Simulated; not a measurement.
**CHClGe (singlet): from Hartree-Fock to the top rungs at distance Ge2–Cl3 = 1.738 Å, cc-pVDZ**

Aim: climb from Hartree-Fock through coupled cluster and multireference methods for CHClGe (singlet) at one geometry and basis, and see what each rung misses.

The runs use an electronic-structure code, Gaussian basis; cc-pVDZ, core rule «outside noble gas», up to 20 orbitals frozen.

The runs, in order: UHF; CCSD(T) on RHF; CCSD(T) on UHF; BCCD(T) on RHF; CISD; CCSDT(Q) on RHF; CASSCF and MRCISD+Q, 2 electrons in 2 orbitals; CASSCF and NEVPT2, 2 electrons in 2 orbitals; CASSCF and MRCISD+Q, 8 electrons in 8 orbitals; CASSCF and NEVPT2, 8 electrons in 8 orbitals.

32 further runs of the same task are left out: 30 that didn't finish, 2 set aside as unsound or not needed.

## (1) The geometry

The geometry derives from a PBE0/def2-TZVP stationary point (not a proven minimum). One bond is set to the value named and the two fragments are kept rigid. No spin-orbit coupling is included. The filled d shell of Ge may be among the frozen orbitals whatever the setting's name suggests; the logs give the count.

4 atoms, charge 0, spin multiplicity 1.

Atoms are counted from 1 here; the program's logs count them from 0.

Bond lengths: C1–Ge2 1.736 Å, C1–H4 1.087 Å, Ge2–Cl3 1.738 Å. Angles: Ge2–C1–H4 133.7°, C1–Ge2–Cl3 129.0°.

In the tables R marks a restricted determinant and U an unrestricted one; 'frontier' is the active space of 8 electrons in 8 orbitals; 'pair' is the active space of 2 electrons in 2 orbitals; energies count from the table's Hartree-Fock row.

## (2) UHF

in.yaml

```yaml
crystal:
  periodic: [false, false, false]
  atoms:
    - {symbol: C, position_ang: [0.000000, -0.818462, 1.718404]}
    - {symbol: Ge, position_ang: [0.000000, 0.232437, 0.336737]}
    - {symbol: Cl, position_ang: [0.000000, -0.180534, -1.351486]}
    - {symbol: H, position_ang: [0.000000, -0.648302, 2.792220]}
basis:
  gaussian: {orbitals: cc-pVDZ}
magnetization: {spin_polarized: true, initial_magnetization: 0}
hamiltonian: {xc: hf}
output: {orbitals: {seedname: orbitals}}
```

Command:

```console
> dft run in.yaml --threads 1 --pin off --events-out ev --progress --plain --max-ram 2393MiB
```

The log of the run:

```text
Functional definition: HF
  name "HF"
  cite "Fock, Z. Phys. 61, 126 (1930) doi:10.1007/BF01340294"
  parent pbe
  exchange = exact_x
  correlation = 0
705 factors; integrals over basis functions are off by at most 6.9e-4 eV
mean field evaluation 1: about -70012.6763 eV, gradient 2.3e1 eV
mean field evaluation 2: about -70012.6901 eV, gradient 2.3e1 eV
mean field evaluation 4: about -70016.5171 eV, gradient 2.0e0 eV
mean field evaluation 8: about -70016.6487 eV, gradient 1.2e-1 eV
mean field evaluation 16: about -70016.7812 eV, gradient 8.8e-1 eV
mean field evaluation 32: about -70017.3874 eV, gradient 2.2e0 eV
mean field evaluation 64: about -70016.4754 eV, gradient 1.1e-2 eV
mean field evaluation 96: about -70015.9773 eV, gradient 7.8e0 eV
mean field evaluation 128: about -70016.6085 eV, gradient 5.6e-1 eV
mean field -70017.51653099 eV, -2573.0962729365 hartree, gradient 9.0e-5 eV, S^2 1.223596; 6 other end points of the search recorded, 0 dependent functions left out
reference -70017.51653099 eV, -2573.0962729365 hartree; 28, 28 occupied and 36, 36 virtual orbitals, 705 factors
Total energy: -70017.51653099 eV, -2573.0962729365 hartree
```

Wall time 7 s (1 thread of Intel Xeon Platinum 8488C, shared host).

From the report: ⟨S²⟩ of the determinant 1.224 (pure singlet: 0.00). The determinant is far from a pure spin state, so its energy mixes those of several spin states (harmless only where they are near-degenerate, as at dissociation).

The unrestricted solution breaks the spin symmetry, so the restricted determinant is unstable here.

## (3) CCSD(T) on RHF

Edit in.yaml of step 2 so:

```diff
@@ -9,4 +9,3 @@
   gaussian: {orbitals: cc-pVDZ}
-magnetization: {spin_polarized: true, initial_magnetization: 0}
-hamiltonian: {xc: hf}
-output: {orbitals: {seedname: orbitals}}
+magnetization: {spin_polarized: false}
+correlation: {method: ccsd_t, electrons: outside_noble_gas}
```

Launched as before.

The log of the run (excerpt; [...] marks lines left out):

```text
Functional definition: HF
  name "HF"
  cite "Fock, Z. Phys. 61, 126 (1930) doi:10.1007/BF01340294"
  parent pbe
[...]
705 factors; integrals over basis functions are off by at most 6.9e-4 eV
[...]
mean field -70016.64946593 eV, -2573.0644088834 hartree, gradient 3.5e-6 eV, S^2 0.000000; 2 other end points of the search recorded, 0 dependent functions left out; unrestricted orbitals would lower it
determinant -70016.64946593 eV, -2573.0644088834 hartree, with singles and doubles -70027.11241174 eV, -2573.4489150499 hartree
determinant -70013.48957118 eV, -2572.9482848932 hartree, with singles and doubles -70022.82967310 eV, -2573.2915273078 hartree
20 core orbitals not correlated: weight in the atoms' cores, before any rotation towards them, 0.985 or more for the frozen orbitals, at most 0.013 for the correlated occupied ones
reference -70016.64946593 eV, -2573.0644088834 hartree; 8, 8 occupied and 36, 36 virtual orbitals, 705 factors
second order -9.58804279 eV of doubles, -0.00000000 eV of singles
cycle   1  -10.46249154 eV  change    4.5e-4 eV  update   2.2e-3
[...]
cycle   8  -10.46322054 eV  change    9.5e-6 eV  update   5.0e-6
perturbative correction -0.51592430 eV, -0.0189598682 hartree
Total energy: -70027.62861077 eV, -2573.4678850142 hartree
```

It took 3.4 s on 1 thread of Intel Xeon Platinum 8488C, shared host.

From the report: correlation -10.9791 eV; T1 0.042; largest double amplitude 0.18.

## (4) CCSD(T) on UHF

Edit in.yaml of step 3 so:

```diff
@@ -9,3 +9,3 @@
   gaussian: {orbitals: cc-pVDZ}
-magnetization: {spin_polarized: false}
+magnetization: {spin_polarized: true, initial_magnetization: 0}
 correlation: {method: ccsd_t, electrons: outside_noble_gas}
```

The command is unchanged.

The log of the run (excerpt; [...] marks lines left out):

```text
Functional definition: HF
  name "HF"
  cite "Fock, Z. Phys. 61, 126 (1930) doi:10.1007/BF01340294"
  parent pbe
[...]
705 factors; integrals over basis functions are off by at most 6.9e-4 eV
[...]
mean field -70017.51653099 eV, -2573.0962729365 hartree, gradient 2.7e-6 eV, S^2 1.223579; 13 other end points of the search recorded, 0 dependent functions left out
determinant -70017.51653099 eV, -2573.0962729365 hartree, with singles and doubles -70026.92546996 eV, -2573.4420450661 hartree
determinant -70017.17686927 eV, -2573.0837905986 hartree, with singles and doubles -70026.92572588 eV, -2573.4420544710 hartree
determinant -70016.47541477 eV, -2573.0580126212 hartree, with singles and doubles -70025.70766520 eV, -2573.3972915668 hartree
determinant -70017.51653099 eV, -2573.0962729365 hartree, with singles and doubles -70027.01983034 eV, -2573.4455127460 hartree
determinant -70017.17686927 eV, -2573.0837905986 hartree, with singles and doubles -70027.10689467 eV, -2573.4487123012 hartree
determinant -70017.08124731 eV, -2573.0802765565 hartree, with singles and doubles -70026.98398429 eV, -2573.4441954280 hartree
determinant -70016.64946593 eV, -2573.0644088834 hartree, with singles and doubles -70027.11222036 eV, -2573.4489080169 hartree
20 core orbitals not correlated: weight in the atoms' cores, before any rotation towards them, 0.986 or more for the frozen orbitals, at most 0.012 for the correlated occupied ones
reference -70017.51653099 eV, -2573.0962729365 hartree; 8, 8 occupied and 36, 36 virtual orbitals, 705 factors
second order -7.97082611 eV of doubles, -0.00000000 eV of singles
cycle   1  -9.50330110 eV  change   -1.8e-6 eV  update   4.3e-6
perturbative correction -0.42383958 eV, -0.0155758175 hartree
WARN: the results are in doubt because among natural orbitals full CI differs from the method by -0.084 eV
Total energy: -70027.44367168 eV, -2573.4610886280 hartree
In doubt: among natural orbitals full CI differs from the method by -0.084 eV
```

Run time: 28 s. Hardware: 1 thread of Intel Xeon Platinum 8488C, shared host.

From the report: ⟨S²⟩ of the determinant 1.224 (pure singlet: 0.00); correlation -9.9271 eV; T1 0.084; largest double amplitude 0.16. The determinant is far from a pure spin state, so its energy mixes those of several spin states (harmless only where they are near-degenerate, as at dissociation). The program marks this result as in doubt; its last lines say why.

## (5) BCCD(T) on RHF

Edit in.yaml of step 4 so:

```diff
@@ -9,3 +9,3 @@
   gaussian: {orbitals: cc-pVDZ}
-magnetization: {spin_polarized: true, initial_magnetization: 0}
-correlation: {method: ccsd_t, electrons: outside_noble_gas}
+magnetization: {spin_polarized: false}
+correlation: {method: bccd_t, electrons: outside_noble_gas}
```

The command is unchanged.

The log of the run (excerpt; [...] marks lines left out):

```text
Functional definition: HF
  name "HF"
  cite "Fock, Z. Phys. 61, 126 (1930) doi:10.1007/BF01340294"
  parent pbe
[...]
705 factors; integrals over basis functions are off by at most 6.9e-4 eV
[...]
mean field -70016.64946593 eV, -2573.0644088834 hartree, gradient 3.5e-6 eV, S^2 0.000000; 2 other end points of the search recorded, 0 dependent functions left out; unrestricted orbitals would lower it
determinant -70016.64946593 eV, -2573.0644088834 hartree, with singles and doubles -70027.11241174 eV, -2573.4489150499 hartree
determinant -70013.48957118 eV, -2572.9482848932 hartree, with singles and doubles -70022.82967310 eV, -2573.2915273078 hartree
20 core orbitals not correlated: weight in the atoms' cores, before any rotation towards them, 0.985 or more for the frozen orbitals, at most 0.013 for the correlated occupied ones
reference -70016.64946593 eV, -2573.0644088834 hartree; 8, 8 occupied and 36, 36 virtual orbitals, 705 factors
second order -9.58804279 eV of doubles, -0.00000000 eV of singles
cycle   1  -10.35632595 eV  change    1.1e-1 eV  update   3.3e-2
[...]
cycle  10  -10.40632252 eV  change   -3.4e-6 eV  update   1.3e-5
perturbative correction -0.56288339 eV, -0.0206855832 hartree
Total energy: -70027.61867185 eV, -2573.4675197656 hartree
```

It took 3 s on 1 thread of Intel Xeon Platinum 8488C, shared host.

From the report: correlation -10.9692 eV; largest double amplitude 0.18.

## (6) CISD

Edit in.yaml of step 5 so:

```diff
@@ -9,3 +9,2 @@
   gaussian: {orbitals: cc-pVDZ}
-magnetization: {spin_polarized: false}
-correlation: {method: bccd_t, electrons: outside_noble_gas}
+correlation: {active_space: {ras: {orbitals: [8, 0, 36], electrons: 16, max_holes: 2, max_particles: 2}, fixed_orbitals: true}}
```

Same command.

The log of the run:

```text
Functional definition: HF
  name "HF"
  cite "Fock, Z. Phys. 61, 126 (1930) doi:10.1007/BF01340294"
  parent pbe
  exchange = exact_x
  correlation = 0
705 factors; integrals over basis functions are off by at most 6.9e-4 eV
mean field evaluation 1: about -70012.6763 eV, gradient 3.3e1 eV
mean field evaluation 2: about -70012.6901 eV, gradient 3.3e1 eV
mean field evaluation 4: about -70016.5171 eV, gradient 2.9e0 eV
mean field evaluation 8: about -70016.6487 eV, gradient 1.7e-1 eV
mean field evaluation 16: about -70013.4896 eV, gradient 2.9e-2 eV
mean field -70016.64946593 eV, -2573.0644088834 hartree, gradient 3.5e-6 eV, S^2 0.000000; 1 other end points of the search recorded, 0 dependent functions left out
reference -70016.64946593 eV, -2573.0644088834 hartree; 28, 28 occupied and 36, 36 virtual orbitals, 705 factors
state -70025.69779023 eV, -2573.3969286681 hartree
Total energy: -70025.69779023 eV, -2573.3969286681 hartree
```

Wall time 3.5 s (1 thread of Intel Xeon Platinum 8488C, shared host).

From the report: 61,345 determinants.

(Continued in part 2 of 2.)
